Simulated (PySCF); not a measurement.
# Rf⁶²⁺, Rf⁶³⁺: ionisation energy in even-tempered 17s11p8d4f3g, part 2 of 2

Wanted: the ionisation energy of rutherfordium, up a ladder of methods.

PySCF 2.14.0; even-tempered 17s11p8d4f3g, no relativity, point nucleus. The scripts are equivalent inputs of a driver's runs. The steps go on from the part before.

### Step 3. Rf⁶³⁺

**UHF**

Contents of input.py:

```python
from pyscf import gto, scf, dft, mp, cc
mol = gto.M(atom="Rf 0 0 0", charge=63, spin=5, symmetry="D2h",
            basis=gto.etbs([(0, 17, 10, 2.5), (1, 11, 13, 2.5), (2, 8, 13, 2.5), (3, 4, 58, 2.7), (4, 3, 87, 2.7)]))
mf = scf.UHF(mol)
mf.irrep_nelec = {'Ag': (8, 6), 'B1g': (2, 1), 'B2g': (2, 1), 'B3g': (2, 1), 'B1u': (3, 3), 'B2u': (3, 3), 'B3u': (3, 3)}
mf.kernel()
```

What it wrote:

```text
damping factor = 0
level_shift factor = 0
DIIS = <class 'pyscf.scf.diis.CDIIS'>
diis_start_cycle = 1
diis_space = 10
diis_damp = 0
SCF conv_tol = 1e-09
SCF conv_tol_grad = None
number electrons alpha = 23  beta = 18
cycle= 1 E= -31085.8821895465  delta_E= -4.73e-11  |g|= 2.81e-06  |ddm|= 1.19e-06
converged SCF energy = -31085.8821895465  <S^2> = 8.7500736  2S+1 = 6.0000245
```

It used 16 s of CPU time after the integrals (shared host).

The occupied shells:

```
shell  electrons  mean orbital energy (eV)  spread (eV)  rms radius (bohr)
 1s α          1                 -134041.0            0             0.0168
 1s β          1                 -134040.2            0             0.0168
 2s α          1                  -27047.8            0             0.0654
 2s β          1                  -27027.5            0             0.0654
 2p α          3                  -26364.7            0             0.0560
 2p β          3                  -26344.3            0             0.0560
 3s α          1                   -9719.0            0              0.156
 3s β          1                   -9707.3            0              0.156
 3p α          3                   -9388.4            0              0.149
 3p β          3                   -9377.5            0              0.149
 3d α          5                   -8792.8            0              0.128
 3d β          5                   -8774.1            0              0.128
 4s α          1                   -4741.6            0              0.308
 4s β          1                   -4701.9            0              0.308
 4p α          3                   -4589.6            0              0.302
 4p β          3                   -4539.4            0              0.302
 4d α          5                   -4312.8            0              0.286
```

⟨S²⟩ = 8.750, ⟨L²⟩ = 0.00.

Spin-orbit constants on these orbitals (cm⁻¹; bare nucleus, screened nucleus, mean field): 4d 325700, 294400, 290100.

A non-relativistic calculation at this Z misses sizeable relativistic shifts. The p, d and f levels are scalar averages; spin-orbit coupling splits them strongly at this Z. Spin-orbit coupling is strong in this species (close to jj coupling), so the high-spin LS determinant is a model state, not a physical level.

**LDA**

input.py differs from the last one in:

```diff
@@ -3,3 +3,3 @@
             basis=gto.etbs([(0, 17, 10, 2.5), (1, 11, 13, 2.5), (2, 8, 13, 2.5), (3, 4, 58, 2.7), (4, 3, 87, 2.7)]))
-mf = scf.UHF(mol)
+mf = dft.UKS(mol, xc="LDA,VWN")
 mf.irrep_nelec = {'Ag': (8, 6), 'B1g': (2, 1), 'B2g': (2, 1), 'B3g': (2, 1), 'B1u': (3, 3), 'B2u': (3, 3), 'B3u': (3, 3)}
```

What it wrote:

```text
damping factor = 0
level_shift factor = 0
DIIS = <class 'pyscf.scf.diis.CDIIS'>
diis_start_cycle = 1
diis_space = 10
diis_damp = 0
SCF conv_tol = 1e-09
SCF conv_tol_grad = None
number electrons alpha = 23  beta = 18
XC functionals = LDA,VWN
    P. A. M. Dirac.,  Math. Proc. Cambridge Philos. Soc. 26, 376 (1930)
    F. Bloch.,  Z. Phys. 57, 545 (1929)
    S. H. Vosko, L. Wilk, and M. Nusair.,  Can. J. Phys. 58, 1200 (1980)
cycle= 1 E= -31074.5568128144  delta_E= -0.0316  |g|= 0.0707  |ddm|= 0.149
cycle= 2 E= -31074.5568200921  delta_E= -7.28e-06  |g|= 0.0063  |ddm|= 0.00093
cycle= 3 E= -31074.5568201919  delta_E= -9.98e-08  |g|= 0.000349  |ddm|= 0.000172
cycle= 4 E= -31074.5568201925  delta_E= -5.64e-10  |g|= 1.04e-05  |ddm|= 2.19e-05
converged SCF energy = -31074.5568201925  <S^2> = 8.7500065  2S+1 = 6.0000022
```

CPU time 1.1 s on a shared host, the integrals not counted.

**PBE**

Contents of input.py:

```python
from pyscf import gto, scf, dft, mp, cc
mol = gto.M(atom="Rf 0 0 0", charge=63, spin=5, symmetry="D2h",
            basis=gto.etbs([(0, 17, 10, 2.5), (1, 11, 13, 2.5), (2, 8, 13, 2.5), (3, 4, 58, 2.7), (4, 3, 87, 2.7)]))
mf = dft.UKS(mol, xc="PBE")
mf.irrep_nelec = {'Ag': (8, 6), 'B1g': (2, 1), 'B2g': (2, 1), 'B3g': (2, 1), 'B1u': (3, 3), 'B2u': (3, 3), 'B3u': (3, 3)}
mf.kernel()
```

What it wrote:

```text
damping factor = 0
level_shift factor = 0
DIIS = <class 'pyscf.scf.diis.CDIIS'>
diis_start_cycle = 1
diis_space = 10
diis_damp = 0
SCF conv_tol = 1e-09
SCF conv_tol_grad = None
number electrons alpha = 23  beta = 18
XC functionals = PBE
    J. P. Perdew, K. Burke, and M. Ernzerhof.,  Phys. Rev. Lett. 77, 3865 (1996)
    J. P. Perdew, K. Burke, and M. Ernzerhof.,  Phys. Rev. Lett. 78, 1396 (1997)
    J. P. Perdew, K. Burke, and M. Ernzerhof.,  Phys. Rev. Lett. 77, 3865 (1996)
    J. P. Perdew, K. Burke, and M. Ernzerhof.,  Phys. Rev. Lett. 78, 1396 (1997)
cycle= 1 E= -31086.9777469796  delta_E= -0.0201  |g|= 0.0238  |ddm|= 0.109
cycle= 2 E= -31086.977750733  delta_E= -3.75e-06  |g|= 0.00195  |ddm|= 0.00267
cycle= 3 E= -31086.9777507631  delta_E= -3.01e-08  |g|= 0.000296  |ddm|= 0.000211
cycle= 4 E= -31086.9777507634  delta_E= -3.02e-10  |g|= 2.32e-06  |ddm|= 1.52e-05
converged SCF energy = -31086.9777507634  <S^2> = 8.7500115  2S+1 = 6.0000038
```

It used 1.6 s of CPU time after the integrals (shared host).

**PBE0**

Contents of input.py:

```python
from pyscf import gto, scf, dft, mp, cc
mol = gto.M(atom="Rf 0 0 0", charge=63, spin=5, symmetry="D2h",
            basis=gto.etbs([(0, 17, 10, 2.5), (1, 11, 13, 2.5), (2, 8, 13, 2.5), (3, 4, 58, 2.7), (4, 3, 87, 2.7)]))
mf = dft.UKS(mol, xc="PBE0")
mf.irrep_nelec = {'Ag': (8, 6), 'B1g': (2, 1), 'B2g': (2, 1), 'B3g': (2, 1), 'B1u': (3, 3), 'B2u': (3, 3), 'B3u': (3, 3)}
mf.kernel()
```

What it wrote:

```text
damping factor = 0
level_shift factor = 0
DIIS = <class 'pyscf.scf.diis.CDIIS'>
diis_start_cycle = 1
diis_space = 10
diis_damp = 0
SCF conv_tol = 1e-09
SCF conv_tol_grad = None
number electrons alpha = 23  beta = 18
XC functionals = PBE0
    C. Adamo and V. Barone.,  J. Chem. Phys. 110, 6158 (1999)
    M. Ernzerhof and G. E. Scuseria.,  J. Chem. Phys. 110, 5029 (1999)
cycle= 1 E= -31087.3232355884  delta_E= -0.0112  |g|= 0.0197  |ddm|= 0.079
cycle= 2 E= -31087.3232375022  delta_E= -1.91e-06  |g|= 0.00123  |ddm|= 0.00253
cycle= 3 E= -31087.3232375125  delta_E= -1.04e-08  |g|= 0.000194  |ddm|= 0.000112
cycle= 4 E= -31087.3232375127  delta_E= -1.75e-10  |g|= 2.09e-06  |ddm|= 1.01e-05
converged SCF energy = -31087.3232375127  <S^2> = 8.7500209  2S+1 = 6.000007
```

It used 3.1 s of CPU time after the integrals (shared host).

**r2SCAN**

Contents of input.py:

```python
from pyscf import gto, scf, dft, mp, cc
mol = gto.M(atom="Rf 0 0 0", charge=63, spin=5, symmetry="D2h",
            basis=gto.etbs([(0, 17, 10, 2.5), (1, 11, 13, 2.5), (2, 8, 13, 2.5), (3, 4, 58, 2.7), (4, 3, 87, 2.7)]))
mf = dft.UKS(mol, xc="R2SCAN")
mf.irrep_nelec = {'Ag': (8, 6), 'B1g': (2, 1), 'B2g': (2, 1), 'B3g': (2, 1), 'B1u': (3, 3), 'B2u': (3, 3), 'B3u': (3, 3)}
mf.kernel()
```

What it wrote:

```text
damping factor = 0
level_shift factor = 0
DIIS = <class 'pyscf.scf.diis.CDIIS'>
diis_start_cycle = 1
diis_space = 10
diis_damp = 0
SCF conv_tol = 1e-09
SCF conv_tol_grad = None
number electrons alpha = 23  beta = 18
XC functionals = R2SCAN
    J. W. Furness, A. D. Kaplan, J. Ning, J. P. Perdew, and J. Sun.,  J. Phys. Chem. Lett. 11, 8208-8215 (2020)
    J. W. Furness, A. D. Kaplan, J. Ning, J. P. Perdew, and J. Sun.,  J. Phys. Chem. Lett. 11, 9248-9248 (2020)
    J. W. Furness, A. D. Kaplan, J. Ning, J. P. Perdew, and J. Sun.,  J. Phys. Chem. Lett. 11, 8208-8215 (2020)
    J. W. Furness, A. D. Kaplan, J. Ning, J. P. Perdew, and J. Sun.,  J. Phys. Chem. Lett. 11, 9248-9248 (2020)
cycle= 1 E= -31087.6902381034  delta_E= -0.00788  |g|= 0.0278  |ddm|= 0.0884
cycle= 2 E= -31087.6902405228  delta_E= -2.42e-06  |g|= 0.00375  |ddm|= 0.000779
cycle= 3 E= -31087.6902405744  delta_E= -5.16e-08  |g|= 0.000123  |ddm|= 0.000168
cycle= 4 E= -31087.6902405745  delta_E= -4e-11  |g|= 3.94e-07  |ddm|= 5.71e-06
converged SCF energy = -31087.6902405745  <S^2> = 8.7500406  2S+1 = 6.0000135
```

CPU time 3.5 s on a shared host, the integrals not counted.

**BHandHLYP**

Contents of input.py:

```python
from pyscf import gto, scf, dft, mp, cc
mol = gto.M(atom="Rf 0 0 0", charge=63, spin=5, symmetry="D2h",
            basis=gto.etbs([(0, 17, 10, 2.5), (1, 11, 13, 2.5), (2, 8, 13, 2.5), (3, 4, 58, 2.7), (4, 3, 87, 2.7)]))
mf = dft.UKS(mol, xc="BHANDHLYP")
mf.irrep_nelec = {'Ag': (8, 6), 'B1g': (2, 1), 'B2g': (2, 1), 'B3g': (2, 1), 'B1u': (3, 3), 'B2u': (3, 3), 'B3u': (3, 3)}
mf.kernel()
```

What it wrote:

```text
damping factor = 0
level_shift factor = 0
DIIS = <class 'pyscf.scf.diis.CDIIS'>
diis_start_cycle = 1
diis_space = 10
diis_damp = 0
SCF conv_tol = 1e-09
SCF conv_tol_grad = None
number electrons alpha = 23  beta = 18
XC functionals = BHANDHLYP
    A. D. Becke.,  J. Chem. Phys. 98, 1372 (1993)
    Defined through Gaussian implementation.
cycle= 1 E= -31088.3826135416  delta_E= -0.00547  |g|= 0.0178  |ddm|= 0.056
cycle= 2 E= -31088.3826148761  delta_E= -1.33e-06  |g|= 0.00128  |ddm|= 0.00221
cycle= 3 E= -31088.3826148835  delta_E= -7.45e-09  |g|= 0.000162  |ddm|= 6.75e-05
cycle= 4 E= -31088.3826148836  delta_E= -1.13e-10  |g|= 1.62e-06  |ddm|= 7.68e-06
converged SCF energy = -31088.3826148836  <S^2> = 8.7500317  2S+1 = 6.0000106
```

It used 3 s of CPU time after the integrals (shared host).

**BLYP**

Contents of input.py:

```python
from pyscf import gto, scf, dft, mp, cc
mol = gto.M(atom="Rf 0 0 0", charge=63, spin=5, symmetry="D2h",
            basis=gto.etbs([(0, 17, 10, 2.5), (1, 11, 13, 2.5), (2, 8, 13, 2.5), (3, 4, 58, 2.7), (4, 3, 87, 2.7)]))
mf = dft.UKS(mol, xc="BLYP")
mf.irrep_nelec = {'Ag': (8, 6), 'B1g': (2, 1), 'B2g': (2, 1), 'B3g': (2, 1), 'B1u': (3, 3), 'B2u': (3, 3), 'B3u': (3, 3)}
mf.kernel()
```

What it wrote:

```text
damping factor = 0
level_shift factor = 0
DIIS = <class 'pyscf.scf.diis.CDIIS'>
diis_start_cycle = 1
diis_space = 10
diis_damp = 0
SCF conv_tol = 1e-09
SCF conv_tol_grad = None
number electrons alpha = 23  beta = 18
XC functionals = BLYP
    A. D. Becke.,  Phys. Rev. A 38, 3098 (1988)
    C. Lee, W. Yang, and R. G. Parr.,  Phys. Rev. B 37, 785 (1988)
    B. Miehlich, A. Savin, H. Stoll, and H. Preuss.,  Chem. Phys. Lett. 157, 200 (1989)
cycle= 1 E= -31088.5522293493  delta_E= -0.0216  |g|= 0.0232  |ddm|= 0.116
cycle= 2 E= -31088.5522338785  delta_E= -4.53e-06  |g|= 0.00317  |ddm|= 0.00291
cycle= 3 E= -31088.5522339397  delta_E= -6.12e-08  |g|= 0.000288  |ddm|= 0.000261
cycle= 4 E= -31088.55223394  delta_E= -2.66e-10  |g|= 3.5e-06  |ddm|= 9.44e-06
converged SCF energy = -31088.55223394  <S^2> = 8.7500097  2S+1 = 6.0000032
```

It used 1.6 s of CPU time after the integrals (shared host).

**MP2 (outer shells)**

Contents of input.py:

```python
from pyscf import gto, scf, dft, mp, cc
mol = gto.M(atom="Rf 0 0 0", charge=63, spin=5, symmetry="D2h",
            basis=gto.etbs([(0, 17, 10, 2.5), (1, 11, 13, 2.5), (2, 8, 13, 2.5), (3, 4, 58, 2.7), (4, 3, 87, 2.7)]))
mf = scf.UHF(mol)
mf.irrep_nelec = {'Ag': (8, 6), 'B1g': (2, 1), 'B2g': (2, 1), 'B3g': (2, 1), 'B1u': (3, 3), 'B2u': (3, 3), 'B3u': (3, 3)}
mf.kernel()
mp.UMP2(mf, frozen=14).kernel()
```

No log was kept for this step.

It used 1.7 s of CPU time after the integrals (shared host).

With 13 electrons correlated, the MP2 correlation energy is -0.26580 hartree (-0.10909 same spin, -0.15671 opposite spin); the SCS form gives -0.22441. Largest pairs of shells: 4p-4d -0.1235, 4p-4p -0.0760, 4d-4d -0.0304, 4s-4p -0.0186, 4s-4d -0.0150.

Radial density 4πr²ρ of Rf⁶³⁺ at UHF:

```
r (bohr)  density  spin density
0.000266    0.684         0.000
0.000447     1.86         0.000
0.000751     4.95         0.000
 0.00126     12.6         0.000
 0.00213     29.8         0.000
 0.00358     62.4         0.000
 0.00601      107         0.000
  0.0101      135         0.006
  0.0170      128         0.090
  0.0286      157         0.917
  0.0481      194         5.356
  0.0810      166        10.534
   0.136      150        -0.040
   0.229     72.3        23.105
   0.385     25.9         7.954
   0.648    0.209         0.076
```

### Step 4. Orbital energies side by side

Highest occupied Hartree-Fock shell of each state: Rf⁶²⁺ 4d β at -4202.0 eV; Rf⁶³⁺ 4d α at -4312.8 eV.

### Step 5. The energy differences

Ionisation energy: Rf⁶²⁺ [Kr] 4d6 (5D) → Rf⁶³⁺ [Kr] 4d5 (6S).

```
                method  value (eV)  less the reference (eV)  CPU time, both states (s)
                   UHF      4200.4                     -2.6                         32
                   LDA      4205.0                     +2.0                        2.1
                   PBE      4205.0                     +2.0                          3
                  PBE0      4204.5                     +1.5                        5.8
                r2SCAN      4203.4                     +0.4                        6.8
             BHandHLYP      4203.5                     +0.5                          6
                  BLYP      4204.9                     +1.9                        3.3
    MP2 (outer shells)      4200.5                     -2.5                         36
SCS-MP2 (outer shells)      4200.7                     -2.3                         36
```

Reference: 4203 ± 15 eV (theoretical estimate listed by NIST; NIST Atomic Spectra Database, ionization energies). Spin-orbit coupling is strong in these open shells (close to jj coupling). The scalar numbers leave it out, so it can dominate the gap to the real levels. The calculation is non-relativistic, so it cannot be held against the reference.

Times are CPU seconds on a shared host without the integrals; correlated rows include their Hartree-Fock run, whose time holds the symmetry-adapted start and any spin-orbit constants, while functionals begin from orbitals already made.

### Step 6. Summary of results

What follows sums up all 2 parts.

```
                quantity                                                          value
ionisation energy, Rf⁶²⁺  UHF 4200.4, MP2 (outer shells) 4200.5 eV; reference 4203 ± 15
```

The methods span 4.596 eV, from UHF (4200.4) to PBE (4205.0). The reference is uncertain or not like for like (spin-orbit coupling or other relativistic terms), so no ranking of close methods is drawn. All values hold for this basis alone; no basis-set limit was taken.
